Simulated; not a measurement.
# C₂H₁₀BClOSi: single points with varied inputs

How do the results and run time of C₂H₁₀BClOSi respond when the settings are drawn wide?

Computed with an electronic-structure code, Gaussian basis. Level: the settings change from run to run.

## 1. The relaxed structure

The structure was relaxed beforehand with PBE0-D4 in a triple-zeta def2 set.

16 atoms, charge 0, spin multiplicity 1.

Atoms are counted from 1 here; the program's logs count them from 0.

Bond lengths: C1–B2 1.588 Å, C1–H7 1.094 Å, C1–H8 1.096 Å, C1–H9 1.095 Å, B2–C3 1.585 Å, B2–Cl4 1.870 Å, B2–O5 1.698 Å, C3–H10 1.095 Å, C3–H11 1.094 Å, C3–H12 1.095 Å, O5–Si6 1.706 Å, O5–H13 0.965 Å, Si6–H14 1.474 Å, Si6–H15 1.475 Å, Si6–H16 1.482 Å. Angles: B2–C1–H7 108.2°, B2–C1–H8 114.6°, B2–C1–H9 112.4°, H7–C1–H8 105.7°, H7–C1–H9 106.9°, H8–C1–H9 108.5°, C1–B2–C3 119.0°, C1–B2–Cl4 112.9°, C1–B2–O5 105.1°, C3–B2–Cl4 112.5°, C3–B2–O5 103.9°, Cl4–B2–O5 101.1°, B2–C3–H10 111.9°, B2–C3–H11 109.6°, B2–C3–H12 113.3°, H10–C3–H11 107.3°, H10–C3–H12 108.2°, H11–C3–H12 106.3° and more.

As a file:

```
atom    x (Å)    y (Å)    z (Å)
  C1  -1.1576  -0.9880  -0.3018
  B2   0.1666  -0.5927   0.4808
  C3   1.4780  -1.4544   0.2551
 Cl4  -0.1405  -0.2191   2.2871
  O5   0.5825   0.9459  -0.1048
 Si6  -0.5963   2.1274  -0.4584
  H7  -1.4823  -1.9714   0.0498
  H8  -2.0058  -0.3163  -0.1295
  H9  -0.9949  -1.0725  -1.3813
 H10   1.7143  -1.5668  -0.8080
 H11   1.3317  -2.4580   0.6642
 H12   2.3589  -1.0422   0.7589
 H13   1.3294   1.2496   0.4247
 H14  -1.1374   1.7819  -1.7858
 H15  -1.6342   2.1556   0.5889
 H16   0.1645   3.3985  -0.4959
```

## 2. revPBE0/def2-mTZVPP

Options: a point charge of 1.00 e beside it, D4 dispersion.

in.yaml

```yaml
crystal:
  periodic: [false, false, false]
  atoms:
    - {symbol: C, position_ang: [-1.157566, -0.987987, -0.301758]}
    - {symbol: B, position_ang: [0.166619, -0.592699, 0.480806]}
    - {symbol: C, position_ang: [1.477987, -1.454436, 0.255076]}
    - {symbol: Cl, position_ang: [-0.140459, -0.219088, 2.287094]}
    - {symbol: O, position_ang: [0.582516, 0.945879, -0.104823]}
    - {symbol: Si, position_ang: [-0.596310, 2.127445, -0.458439]}
    - {symbol: H, position_ang: [-1.482263, -1.971420, 0.049758]}
    - {symbol: H, position_ang: [-2.005821, -0.316336, -0.129528]}
    - {symbol: H, position_ang: [-0.994920, -1.072539, -1.381268]}
    - {symbol: H, position_ang: [1.714283, -1.566758, -0.807997]}
    - {symbol: H, position_ang: [1.331702, -2.458035, 0.664234]}
    - {symbol: H, position_ang: [2.358896, -1.042154, 0.758946]}
    - {symbol: H, position_ang: [1.329446, 1.249566, 0.424682]}
    - {symbol: H, position_ang: [-1.137393, 1.781873, -1.785820]}
    - {symbol: H, position_ang: [-1.634208, 2.155620, 0.588938]}
    - {symbol: H, position_ang: [0.164492, 3.398467, -0.495901]}
basis:
  gaussian: {orbitals: def2-mTZVPP, point_charges: [{charge: 1.00, position_ang: [7.052, -0.151, -0.330]}]}
hamiltonian: {xc: {name: revPBE0}, dispersion: d4}
output: {forces: true}
```

Launch:

```console
dft run in.yaml --threads 4 --pin off --events-out ev --progress --plain --max-ram 11315MiB
```

Output, shortened:

```text
Functional definition: revPBE0
  name "revPBE0"
  cite "Zhang & Yang, Phys. Rev. Lett. 80, 890 (1998) doi:10.1103/PhysRevLett.80.890"
  cite "Adamo & Barone, J. Chem. Phys. 110, 6158 (1999) doi:10.1063/1.478522"
  cite "Perdew, Burke & Ernzerhof, Phys. Rev. Lett. 77, 3865 (1996) doi:10.1103/PhysRevLett.77.3865"
[...]
1716 factors; integrals over basis functions are off by at most 1.2e-3 eV
[...]
mean field -25359.73377540 eV, -931.9530268010 hartree, gradient 1.2e-5 eV, S^2 0.000000; 0 other end points of the search recorded, 0 dependent functions left out
[...]
reference -25359.73382067 eV, -931.9530284645 hartree; 33, 33 occupied and 152, 152 virtual orbitals, 1716 factors
Total energy: -25360.66646731 eV, -931.9873025964 hartree
Atom 0 at    -1.157566    -0.987987    -0.301758 Å, force     0.061171    -0.008825    -0.015116 eV/Å
Atom 1 at     0.166619    -0.592699     0.480806 Å, force    -0.227248     0.091010     0.016341 eV/Å
Atom 2 at     1.477987    -1.454436     0.255076 Å, force     0.147649    -0.108331    -0.077716 eV/Å
Atom 3 at    -0.140459    -0.219088     2.287094 Å, force     0.066899     0.011085     0.069186 eV/Å
Atom 4 at     0.582516     0.945879    -0.104823 Å, force     0.434612    -0.241510    -0.012880 eV/Å
Atom 5 at    -0.596310     2.127445    -0.458439 Å, force    -0.465250     0.312436    -0.068075 eV/Å
Atom 6 at    -1.482263    -1.971420     0.049758 Å, force    -0.021495    -0.024361     0.008001 eV/Å
Atom 7 at    -2.005821    -0.316336    -0.129528 Å, force     0.002290    -0.009812     0.009290 eV/Å
Atom 8 at    -0.994920    -1.072539    -1.381268 Å, force    -0.012721    -0.003606    -0.031267 eV/Å
Atom 9 at     1.714283    -1.566758    -0.807997 Å, force    -0.026340    -0.015052    -0.071934 eV/Å
Atom 10 at     1.331702    -2.458035     0.664234 Å, force    -0.009442    -0.016852     0.011654 eV/Å
Atom 11 at     2.358896    -1.042154     0.758946 Å, force     0.057304     0.056823     0.093341 eV/Å
Atom 12 at     1.329446     1.249566     0.424682 Å, force    -0.134575     0.037539     0.050999 eV/Å
Atom 13 at    -1.137393     1.781873    -1.785820 Å, force     0.038762    -0.016642     0.001119 eV/Å
Atom 14 at    -1.634208     2.155620     0.588938 Å, force     0.038524    -0.015564     0.003948 eV/Å
Atom 15 at     0.164492     3.398467    -0.495901 Å, force     0.052433    -0.007759     0.002569 eV/Å
Dipole moment:    -0.077787     0.684306    -0.538939 e Å
```

It took 3.6 s on 4 threads of Arm Neoverse V2, shared host; peak memory 0.55 GiB.

Largest force 0.565 eV/Å, dipole 4.20 D.

## 3. r2SCAN50/def2-mTZVPP

Set apart from the defaults: atoms shaken by 0.08 Å, D4 dispersion.

in.yaml

```yaml
crystal:
  periodic: [false, false, false]
  atoms:
    - {symbol: C, position_ang: [-1.180296, -0.926223, -0.082054]}
    - {symbol: B, position_ang: [0.212105, -0.431125, 0.483019]}
    - {symbol: C, position_ang: [1.588984, -1.511192, 0.281500]}
    - {symbol: Cl, position_ang: [-0.178391, -0.135954, 2.216386]}
    - {symbol: O, position_ang: [0.503373, 0.944188, -0.126549]}
    - {symbol: Si, position_ang: [-0.608098, 2.148344, -0.322206]}
    - {symbol: H, position_ang: [-1.432819, -1.799411, 0.056794]}
    - {symbol: H, position_ang: [-1.918651, -0.339977, -0.203019]}
    - {symbol: H, position_ang: [-0.844284, -1.147515, -1.431638]}
    - {symbol: H, position_ang: [1.755057, -1.447545, -0.724347]}
    - {symbol: H, position_ang: [1.194722, -2.549411, 0.578410]}
    - {symbol: H, position_ang: [2.251630, -1.182469, 0.778438]}
    - {symbol: H, position_ang: [1.352939, 1.200356, 0.372635]}
    - {symbol: H, position_ang: [-1.096901, 1.689209, -1.692208]}
    - {symbol: H, position_ang: [-1.617751, 2.117143, 0.506505]}
    - {symbol: H, position_ang: [0.263210, 3.460799, -0.431473]}
basis:
  gaussian: {orbitals: def2-mTZVPP}
hamiltonian: {xc: {name: r2SCAN50}, dispersion: d4}
```

The command is unchanged.

Output, shortened:

```text
Functional definition: r2SCAN50
  name "r2SCAN50"
  cite "Bursch, Neugebauer, Ehlert & Grimme, J. Chem. Phys. 156, 134105 (2022) doi:10.1063/5.0086040"
  cite "Furness, Kaplan, Ning, Perdew & Sun, J. Phys. Chem. Lett. 11, 8208 (2020) doi:10.1021/acs.jpclett.0c02405"
  cite "Furness, Kaplan, Ning, Perdew & Sun, J. Phys. Chem. Lett. 11, 9248 (2020) doi:10.1021/acs.jpclett.0c03077"
  parent r2scan
[...]
1970 factors; their error is unknown
[...]
mean field -25355.27997878 eV, -931.7893527940 hartree, gradient 4.5e-5 eV, S^2 0.000000; 0 other end points of the search recorded, 0 dependent functions left out
reference -25355.27998711 eV, -931.7893531001 hartree; 33, 33 occupied and 152, 152 virtual orbitals, 1970 factors
Total energy: -25355.42548686 eV, -931.7947001174 hartree
```

It took 4.3 s on 4 threads of Arm Neoverse V2, shared host; peak memory 0.54 GiB.

## 4. rPW86-PBE/def2-mTZVP

Set apart from the defaults: a grid of angular degree 47, rVV10 dispersion.

in.yaml

```yaml
crystal:
  periodic: [false, false, false]
  atoms:
    - {symbol: C, position_ang: [-1.157566, -0.987987, -0.301758]}
    - {symbol: B, position_ang: [0.166619, -0.592699, 0.480806]}
    - {symbol: C, position_ang: [1.477987, -1.454436, 0.255076]}
    - {symbol: Cl, position_ang: [-0.140459, -0.219088, 2.287094]}
    - {symbol: O, position_ang: [0.582516, 0.945879, -0.104823]}
    - {symbol: Si, position_ang: [-0.596310, 2.127445, -0.458439]}
    - {symbol: H, position_ang: [-1.482263, -1.971420, 0.049758]}
    - {symbol: H, position_ang: [-2.005821, -0.316336, -0.129528]}
    - {symbol: H, position_ang: [-0.994920, -1.072539, -1.381268]}
    - {symbol: H, position_ang: [1.714283, -1.566758, -0.807997]}
    - {symbol: H, position_ang: [1.331702, -2.458035, 0.664234]}
    - {symbol: H, position_ang: [2.358896, -1.042154, 0.758946]}
    - {symbol: H, position_ang: [1.329446, 1.249566, 0.424682]}
    - {symbol: H, position_ang: [-1.137393, 1.781873, -1.785820]}
    - {symbol: H, position_ang: [-1.634208, 2.155620, 0.588938]}
    - {symbol: H, position_ang: [0.164492, 3.398467, -0.495901]}
basis:
  gaussian: {orbitals: def2-mTZVP, final_grid: {core_spheres: 20, valence_spheres: 16, degree: 47}}
hamiltonian: {xc: {name: rPW86-PBE}, dispersion: rvv10}
```

Launched as before.

Output, shortened:

```text
Functional definition: rPW86-PBE+rVV10
  name "rPW86-PBE+rVV10"
  cite "Murray, Lee & Langreth, J. Chem. Theory Comput. 5, 2754 (2009) doi:10.1021/ct900365q"
  cite "Perdew, Burke & Ernzerhof, Phys. Rev. Lett. 77, 3865 (1996) doi:10.1103/PhysRevLett.77.3865"
  cite "Vydrov & Van Voorhis, J. Chem. Phys. 133, 244103 (2010) doi:10.1063/1.3521275"
  cite "Sabatini, Gorni & de Gironcoli, Phys. Rev. B 87, 041108(R) (2013) doi:10.1103/PhysRevB.87.041108"
  parent "pbe"
[...]
1577 factors; their error is unknown
[...]
mean field -25387.71498244 eV, -932.9813171934 hartree, gradient 6.2e-5 eV, S^2 0.000000; 0 other end points of the search recorded, 0 dependent functions left out
reference -25387.71511891 eV, -932.9813222085 hartree; 33, 33 occupied and 122, 122 virtual orbitals, 1577 factors
Total energy: -25387.71511891 eV, -932.9813222085 hartree
```

Run time: 5.5 s. Hardware: 4 threads of Arm Neoverse V2, shared host; peak memory 0.29 GiB.

## 5. revPBE/x2c-TZVPPall

Options: coordinates scaled by 0.96, D3(BJ) dispersion, high accuracy.

in.yaml

```yaml
crystal:
  periodic: [false, false, false]
  atoms:
    - {symbol: C, position_ang: [-1.111263, -0.948467, -0.289688]}
    - {symbol: B, position_ang: [0.159954, -0.568991, 0.461574]}
    - {symbol: C, position_ang: [1.418868, -1.396258, 0.244873]}
    - {symbol: Cl, position_ang: [-0.134840, -0.210324, 2.195610]}
    - {symbol: O, position_ang: [0.559215, 0.908044, -0.100630]}
    - {symbol: Si, position_ang: [-0.572458, 2.042347, -0.440101]}
    - {symbol: H, position_ang: [-1.422972, -1.892563, 0.047767]}
    - {symbol: H, position_ang: [-1.925588, -0.303682, -0.124347]}
    - {symbol: H, position_ang: [-0.955123, -1.029637, -1.326017]}
    - {symbol: H, position_ang: [1.645712, -1.504088, -0.775677]}
    - {symbol: H, position_ang: [1.278434, -2.359713, 0.637664]}
    - {symbol: H, position_ang: [2.264540, -1.000468, 0.728588]}
    - {symbol: H, position_ang: [1.276268, 1.199583, 0.407695]}
    - {symbol: H, position_ang: [-1.091897, 1.710598, -1.714387]}
    - {symbol: H, position_ang: [-1.568840, 2.069395, 0.565380]}
    - {symbol: H, position_ang: [0.157912, 3.262528, -0.476065]}
basis:
  gaussian: {orbitals: x2c-TZVPPall}
hamiltonian: {xc: {name: revPBE}, dispersion: d3bj}
accuracy: high
output: {forces: true}
```

Launched as before.

Output, shortened:

```text
Functional definition: revPBE
  name "revPBE"
  cite "Zhang & Yang, Phys. Rev. Lett. 80, 890 (1998) doi:10.1103/PhysRevLett.80.890"
  cite "Perdew, Burke & Ernzerhof, Phys. Rev. Lett. 77, 3865 (1996) doi:10.1103/PhysRevLett.77.3865"
[...]
6189 factors; integrals over basis functions are off by at most 5.8e-8 eV
[...]
mean field -25417.04772328 eV, -934.0592755368 hartree, gradient 5.8e-8 eV, S^2 0.000000; 0 other end points of the search recorded, 0 dependent functions left out
[...]
reference -25417.04772925 eV, -934.0592757563 hartree; 33, 33 occupied and 315, 315 virtual orbitals, 6189 factors
Total energy: -25418.13339269 eV, -934.0991731518 hartree
Relativity: scalar
Atom 0 at    -1.111263    -0.948467    -0.289688 Å, force    -0.105315    -0.000780    -0.177028 eV/Å
Atom 1 at     0.159954    -0.568991     0.461574 Å, force     0.036097     0.411372     0.141737 eV/Å
[...]
Atom 6 at    -1.422972    -1.892563     0.047767 Å, force    -0.574189    -1.660008     0.575569 eV/Å
Atom 7 at    -1.925588    -0.303682    -0.124347 Å, force    -1.447607     1.086458     0.270082 eV/Å
Atom 8 at    -0.955123    -1.029637    -1.326017 Å, force     0.238933    -0.160455    -1.826303 eV/Å
Atom 9 at     1.645712    -1.504088    -0.775677 Å, force     0.424488    -0.217899    -1.801944 eV/Å
Atom 10 at     1.278434    -2.359713     0.637664 Å, force    -0.209720    -1.717074     0.677773 eV/Å
Atom 11 at     2.264540    -1.000468     0.728588 Å, force     1.506032     0.683075     0.847333 eV/Å
Atom 12 at     1.276268     1.199583     0.407695 Å, force     2.120994     0.766604     1.394185 eV/Å
Atom 13 at    -1.091897     1.710598    -1.714387 Å, force    -0.559995    -0.270876    -1.294961 eV/Å
Atom 14 at    -1.568840     2.069395     0.565380 Å, force    -1.034769     0.089619     0.986013 eV/Å
Atom 15 at     0.157912     3.262528    -0.476065 Å, force     0.698848     1.241154    -0.043604 eV/Å
Dipole moment:     0.144028     0.594612    -0.476718 e Å
```

Run time: 42 s. Hardware: 4 threads of Arm Neoverse V2, shared host; peak memory 4 GiB.

Largest force 2.651 eV/Å, dipole 3.73 D.

## 6. CAM-B3LYP/pcseg-2

Options: atoms shaken by 0.03 Å.

in.yaml

```yaml
crystal:
  periodic: [false, false, false]
  atoms:
    - {symbol: C, position_ang: [-1.149333, -1.049695, -0.334689]}
    - {symbol: B, position_ang: [0.151234, -0.601271, 0.544071]}
    - {symbol: C, position_ang: [1.519022, -1.404851, 0.250662]}
    - {symbol: Cl, position_ang: [-0.140547, -0.208619, 2.290718]}
    - {symbol: O, position_ang: [0.578908, 0.892185, -0.120835]}
    - {symbol: Si, position_ang: [-0.595930, 2.152641, -0.417989]}
    - {symbol: H, position_ang: [-1.446611, -1.924515, 0.076325]}
    - {symbol: H, position_ang: [-1.978136, -0.304271, -0.105063]}
    - {symbol: H, position_ang: [-0.970441, -1.026034, -1.402921]}
    - {symbol: H, position_ang: [1.667534, -1.590498, -0.815789]}
    - {symbol: H, position_ang: [1.377153, -2.498542, 0.666810]}
    - {symbol: H, position_ang: [2.367164, -1.057646, 0.747691]}
    - {symbol: H, position_ang: [1.332537, 1.243591, 0.427970]}
    - {symbol: H, position_ang: [-1.143650, 1.791711, -1.762870]}
    - {symbol: H, position_ang: [-1.619540, 2.178131, 0.654279]}
    - {symbol: H, position_ang: [0.160003, 3.389062, -0.495282]}
basis:
  gaussian: {orbitals: pcseg-2}
hamiltonian: {xc: {name: CAM-B3LYP}}
output: {forces: true}
```

The command is unchanged.

Output, shortened:

```text
Functional definition: CAM-B3LYP
  name "CAM-B3LYP"
  cite "Yanai, Tew & Handy, Chem. Phys. Lett. 393, 51 (2004) doi:10.1016/j.cplett.2004.06.011"
  cite "Iikura, Tsuneda, Yanai & Hirao, J. Chem. Phys. 115, 3540 (2001) doi:10.1063/1.1383587"
  cite "Becke, Phys. Rev. A 38, 3098 (1988) doi:10.1103/PhysRevA.38.3098"
  cite "Lee, Yang & Parr, Phys. Rev. B 37, 785 (1988) doi:10.1103/PhysRevB.37.785"
  cite "Vosko, Wilk & Nusair, Can. J. Phys. 58, 1200 (1980) doi:10.1139/p80-159"
[...]
  # Exact exchange under (alpha + beta erf(omega r))/r, Becke's under what is left of 1/r.
[...]
1728 factors; their error is unknown
457 factors; integrals over basis functions are off by at most 1.3e-5 eV
[...]
mean field -25364.06849164 eV, -932.1123246845 hartree, gradient 2.8e-5 eV, S^2 0.000000; 0 other end points of the search recorded, 0 dependent functions left out
[...]
Atom 6 at    -1.446611    -1.924515     0.076325 Å, force    -1.112776    -3.041283     0.655456 eV/Å
Atom 7 at    -1.978136    -0.304271    -0.105063 Å, force     0.682327    -0.918849    -0.402793 eV/Å
Atom 8 at    -0.970441    -1.026034    -1.402921 Å, force     0.004278    -0.471074    -0.077563 eV/Å
Atom 9 at     1.667534    -1.590498    -0.815789 Å, force     0.234287     0.412521     0.075904 eV/Å
Atom 10 at     1.377153    -2.498542     0.666810 Å, force     0.216898     1.935063    -0.595429 eV/Å
Atom 11 at     2.367164    -1.057646     0.747691 Å, force     1.552676     0.773893     0.575811 eV/Å
Atom 12 at     1.332537     1.243591     0.427970 Å, force    -0.954101    -0.680681    -0.835703 eV/Å
Atom 13 at    -1.143650     1.791711    -1.762870 Å, force     0.077244     0.199460     0.519155 eV/Å
Atom 14 at    -1.619540     2.178131     0.654279 Å, force     0.244941     0.013980    -0.227582 eV/Å
Atom 15 at     0.160003     3.389062    -0.495282 Å, force     0.276994     0.317341     0.089062 eV/Å
Dipole moment:     0.112658     0.781610    -0.451920 e Å
```

It took 9 s on 4 threads of Arm Neoverse V2, shared host; peak memory 1.5 GiB.

Largest force 4.662 eV/Å, dipole 4.37 D.

## 7. wPBEh/cc-pVDZ

Set apart from the defaults: multiplicity 3, restricted open-shell orbitals.

in.yaml

```yaml
crystal:
  periodic: [false, false, false]
  atoms:
    - {symbol: C, position_ang: [-1.157566, -0.987987, -0.301758]}
    - {symbol: B, position_ang: [0.166619, -0.592699, 0.480806]}
    - {symbol: C, position_ang: [1.477987, -1.454436, 0.255076]}
    - {symbol: Cl, position_ang: [-0.140459, -0.219088, 2.287094]}
    - {symbol: O, position_ang: [0.582516, 0.945879, -0.104823]}
    - {symbol: Si, position_ang: [-0.596310, 2.127445, -0.458439]}
    - {symbol: H, position_ang: [-1.482263, -1.971420, 0.049758]}
    - {symbol: H, position_ang: [-2.005821, -0.316336, -0.129528]}
    - {symbol: H, position_ang: [-0.994920, -1.072539, -1.381268]}
    - {symbol: H, position_ang: [1.714283, -1.566758, -0.807997]}
    - {symbol: H, position_ang: [1.331702, -2.458035, 0.664234]}
    - {symbol: H, position_ang: [2.358896, -1.042154, 0.758946]}
    - {symbol: H, position_ang: [1.329446, 1.249566, 0.424682]}
    - {symbol: H, position_ang: [-1.137393, 1.781873, -1.785820]}
    - {symbol: H, position_ang: [-1.634208, 2.155620, 0.588938]}
    - {symbol: H, position_ang: [0.164492, 3.398467, -0.495901]}
basis:
  gaussian: {orbitals: cc-pVDZ}
magnetization: {spin_polarized: false, initial_magnetization: 2}
hamiltonian: {xc: {name: wPBEh}}
output: {forces: true}
```

Launched as before.

Output, shortened:

```text
Functional definition: wPBEh
  name "wPBEh"
  cite "Heyd, Scuseria & Ernzerhof, J. Chem. Phys. 118, 8207 (2003) doi:10.1063/1.1564060"
  cite "Krukau, Vydrov, Izmaylov & Scuseria, J. Chem. Phys. 125, 224106 (2006) doi:10.1063/1.2404663"
  cite "Heyd & Scuseria, J. Chem. Phys. 120, 7274 (2004) doi:10.1063/1.1668634"
  cite "Ernzerhof & Perdew, J. Chem. Phys. 109, 3313 (1998) doi:10.1063/1.476928"
  cite "Perdew, Burke & Ernzerhof, Phys. Rev. Lett. 77, 3865 (1996) doi:10.1103/PhysRevLett.77.3865"
  parent pbe
[...]
1328 factors; integrals over basis functions are off by at most 1.2e-3 eV
124 factors; integrals over basis functions are off by at most 3.5e-7 eV
[...]
mean field -25344.83115508 eV, -931.4053656056 hartree, gradient 2.2e-5 eV, S^2 2.000000; 11 other end points of the search recorded, 0 dependent functions left out
[...]
Atom 6 at    -1.482263    -1.971420     0.049758 Å, force    -0.109990    -0.594643     0.164781 eV/Å
Atom 7 at    -2.005821    -0.316336    -0.129528 Å, force     0.140508     0.346557     0.181987 eV/Å
Atom 8 at    -0.994920    -1.072539    -1.381268 Å, force     0.327993     0.109375    -0.082184 eV/Å
Atom 9 at     1.714283    -1.566758    -0.807997 Å, force    -0.240128     0.219885    -0.220775 eV/Å
Atom 10 at     1.331702    -2.458035     0.664234 Å, force    -0.198573    -0.448757     0.153121 eV/Å
Atom 11 at     2.358896    -1.042154     0.758946 Å, force    -0.052517     0.345899     0.101858 eV/Å
Atom 12 at     1.329446     1.249566     0.424682 Å, force     2.098671     1.211171     1.311163 eV/Å
Atom 13 at    -1.137393     1.781873    -1.785820 Å, force    -0.160663    -0.289346    -0.176320 eV/Å
Atom 14 at    -1.634208     2.155620     0.588938 Å, force    -0.410535    -0.163068     0.473414 eV/Å
Atom 15 at     0.164492     3.398467    -0.495901 Å, force     0.229965     0.106345     0.149992 eV/Å
Dipole moment:     0.163016    -0.737476     0.197411 e Å
```

Run time: 20 s. Hardware: 4 threads of Arm Neoverse V2, shared host; peak memory 0.61 GiB.

Largest force 4.203 eV/Å, dipole 3.75 D.

## 8. B97/STO-3G

Options: relativity set to none.

in.yaml: that of step 7 with these lines changed.

```diff
@@ -20,5 +20,4 @@
 basis:
-  gaussian: {orbitals: cc-pVDZ}
-magnetization: {spin_polarized: false, initial_magnetization: 2}
-hamiltonian: {xc: {name: wPBEh}}
+  gaussian: {orbitals: STO-3G}
+hamiltonian: {xc: {name: B97}, pseudopotentials: {relativity: none}}
 output: {forces: true}
```

Same command.

Output, shortened:

```text
Functional definition: B97
  name "B97"
  cite "Becke, J. Chem. Phys. 107, 8554 (1997) doi:10.1063/1.475007"
[...]
      + integral(e_c_pw_opposite_spin*poly(b97_u_opposite, cos0, cos1, cos2))
618 factors; integrals over basis functions are off by at most 7.1e-5 eV
[...]
mean field -25070.28654811 eV, -921.3160373925 hartree, gradient 1.1e-5 eV, S^2 0.000000; 0 other end points of the search recorded, 0 dependent functions left out
[...]
reference -25070.28656657 eV, -921.3160380708 hartree; 33, 33 occupied and 15, 15 virtual orbitals, 618 factors
Total energy: -25070.28656657 eV, -921.3160380708 hartree
Atom 0 at    -1.157566    -0.987987    -0.301758 Å, force    -0.203048    -0.237726    -0.057591 eV/Å
Atom 1 at     0.166619    -0.592699     0.480806 Å, force     0.287069     1.636911    -0.526187 eV/Å
[...]
Atom 6 at    -1.482263    -1.971420     0.049758 Å, force    -0.100871    -0.297295     0.015756 eV/Å
Atom 7 at    -2.005821    -0.316336    -0.129528 Å, force    -0.130334     0.155491    -0.008992 eV/Å
Atom 8 at    -0.994920    -1.072539    -1.381268 Å, force    -0.007204    -0.006141    -0.254862 eV/Å
Atom 9 at     1.714283    -1.566758    -0.807997 Å, force     0.103880    -0.048657    -0.237338 eV/Å
Atom 10 at     1.331702    -2.458035     0.664234 Å, force    -0.016646    -0.296074     0.057655 eV/Å
Atom 11 at     2.358896    -1.042154     0.758946 Å, force     0.212562     0.117402     0.063909 eV/Å
Atom 12 at     1.329446     1.249566     0.424682 Å, force     1.884501     1.025422     1.409557 eV/Å
Atom 13 at    -1.137393     1.781873    -1.785820 Å, force     0.278177     0.168191     0.692129 eV/Å
Atom 14 at    -1.634208     2.155620     0.588938 Å, force     0.493375     0.003260    -0.504985 eV/Å
Atom 15 at     0.164492     3.398467    -0.495901 Å, force    -0.448252    -0.717570     0.011503 eV/Å
Dipole moment:     0.150871     0.942635    -0.687261 e Å
```

Wall time 2 s (4 threads of Arm Neoverse V2, shared host).

Largest force 3.417 eV/Å, dipole 5.65 D.

(Part 1 of 2 ends here.)
